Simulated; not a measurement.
**SbPd: a single-point run**

Wanted: a converged single-point run for SbPd, and a check of what comes out. The structure is shown as the input types it.

Program: an electronic-structure code. Level of theory: density functional or hybrid calculation with the settings of its input, plane waves (as first typed). These are calculated values, not measurements.

4 further runs of the same task are left out: 1 for a known fault of the program, 3 that didn't finish.

### Step 1. The system as given

The structure is hexagonal, space group P6_3/mmc (No. 194). The conventional cell has a = 4.099 Å, b = 4.099 Å, c = 5.663 Å, α = 90.00°, β = 90.00°, γ = 120.00°. Around Sb (site symmetry -6m2) lie 6 Pd at 2.76 Å. Pd (site symmetry -3m) is surrounded by 6 Sb at 2.76 Å and 2 Pd at 2.83 Å.

Structure file:

```cif
data_structure
_symmetry_space_group_name_H-M 'P6_3/mmc'
_symmetry_Int_Tables_number 194
_cell_length_a 4.0990
_cell_length_b 4.0990
_cell_length_c 5.6632
_cell_angle_alpha 90.000
_cell_angle_beta 90.000
_cell_angle_gamma 120.000
_cell_volume 82.40
loop_
_atom_site_label
_atom_site_type_symbol
_atom_site_symmetry_multiplicity
_atom_site_Wyckoff_symbol
_atom_site_fract_x
_atom_site_fract_y
_atom_site_fract_z
_atom_site_occupancy
Sb1 Sb 2 c 0.33333 0.66667 0.25000 1
Pd1 Pd 2 a 0.00000 0.00000 0.00000 1
```

### Step 2. The run

File input.yaml:

```yaml
crystal:
  lattice:
    - [4.0990035383, 0.0, 0.0]
    - [-2.0495017692, 3.5498411944, 0.0]
    - [0.0, 0.0, 5.6632365234]
  atoms:
    - { symbol: Sb, position: [0.3333333333, 0.6666666667, 0.25] }
    - { symbol: Sb, position: [0.6666666667, 0.3333333333, 0.75] }
    - { symbol: Pd, position: [0.0, 0.0, 0.0] }
    - { symbol: Pd, position: [0.0, 0.0, 0.5] }
kpoints:
  mp_grid: { grid: [6, 6, 2] }
hamiltonian:
  xc: hse06
scf:
  occupations: { method: fermi_dirac, width: 0.02 }
  n_extra_bands: 5
  exx: { max_outer_iter: 1 }
output:
  forces: true
  stress: true
  eigenvalues: true
```

The run is started by

```sh
$ dft run input.yaml --threads 4 --pin off --max-ram 3686MiB --backend cpu --events-out ev --progress --plain --runs-dir out
```

Standard output:

```text
Error: invalid value for `scf.exx.max_outer_iter`: an exchange loop that starts behind the semilocal warm-up accepts no state before cycle 2, and this deck runs one: type 2 or more, or drop the key
```

It took 0.76 s on 4 threads, shared host; peak memory 0.17 GiB.

### Step 3. Diagnosis

The run ended at the input check. Its message: «invalid value for `scf.exx.max_outer_iter`: an exchange loop that starts behind the semilocal warm-up accepts no state before cycle 2, and this deck runs one: type 2 or more, or drop the key»

The suspect setting: scf.exx.max_outer_iter is 1. 

Fix: delete scf.exx.max_outer_iter (the default then holds).

### Step 4. Again, with the input mended

Edit input.yaml of step 2 so:

```diff
@@ -17,3 +17,2 @@
   n_extra_bands: 5
-  exx: { max_outer_iter: 1 }
 output:
```

The run is started by

```sh
$ dft run input.yaml --threads 4 --pin off --max-ram 3686MiB --backend cpu --events-out ev --progress --plain --runs-dir out
```

The main lines of its log:

```text
[...]
Basis set: ecut = 420 eV, 1627 PW (Γ), exchange–correlation on 60×60×80 points (8 copies of the dense FFT grid, shifted against one another)
[...]
k-points: 14 of 72
[...]
SCF iter   1: F=—  HF=-26916.434439 eV  |F-HF|=—  |Δ(HF+E_count)|=         —  Δρ=3.20e-3  dr2=6.59e-3  ethr=1.77e-3  ⟨swp⟩=7.3  Hψ=2147  notcnv=0
preconditioner: auto → none  [insulator: Δε(μ)=0.146 eV  Ē_g=17.314 eV  σ=0.020 eV  W_gap=0.91  n_scr=22 (ndim 8)  ℏωp=28.9 eV  f_vac=0.013  D(μ)=0.23/eV (n_scr^D=0)]
SCF iter   2: F=—  HF=-26916.433933 eV  |F-HF|=—  |Δ(HF+E_count)|=   5.06e-4  Δρ=1.70e-3  dr2=2.30e-3  ethr=9.98e-6  ⟨swp⟩=4.2  Hψ=1480  notcnv=0  defer=6
[...]
SCF iter   1: F=—  HF=-26930.290188 eV  |F-HF|=—  |Δ(HF+E_count)|=         —  Δρ=7.94e-6  dr2=2.25e-8  ethr=7.43e-10  ⟨swp⟩=5.5  Hψ=1228  notcnv=0
[...]
SCF iter   2: F=-26930.290188 eV  HF=-26930.290188 eV  |F-HF|=1.96e-10  |Δ(HF+E_count)|=   7.63e-9  Δρ=1.13e-6  dr2=5.99e-10  ethr=3.31e-11  ⟨swp⟩=3.0  Hψ=1338  notcnv=0
[...]
Free energy (F): -26930.290188 eV
[...]
E sigma→0 (E₀):  -26930.289231 eV
[...]
Fermi energy:    14.432311 eV
[...]
  P = ⅓ Tr σ = -1.1617 GPa (-11.617 kbar)
[...]
```

It took 18 s on 4 threads of an Arm CPU, shared host; peak memory 1.5 GiB.

### Step 5. What came out

| quantity | value |
| --- | --- |
| first try | refused |
| cause | too low a cap on iterations |
| second try | converged, 19 SCF cycles |
| energy (zero set by the potentials) | -26930.2902 eV |
| pressure | -1.16 GPa |
| gap on the mesh | none (metal on this mesh) |
| largest force | 0.000 eV/Å |

The second try converges in 19 SCF cycles.
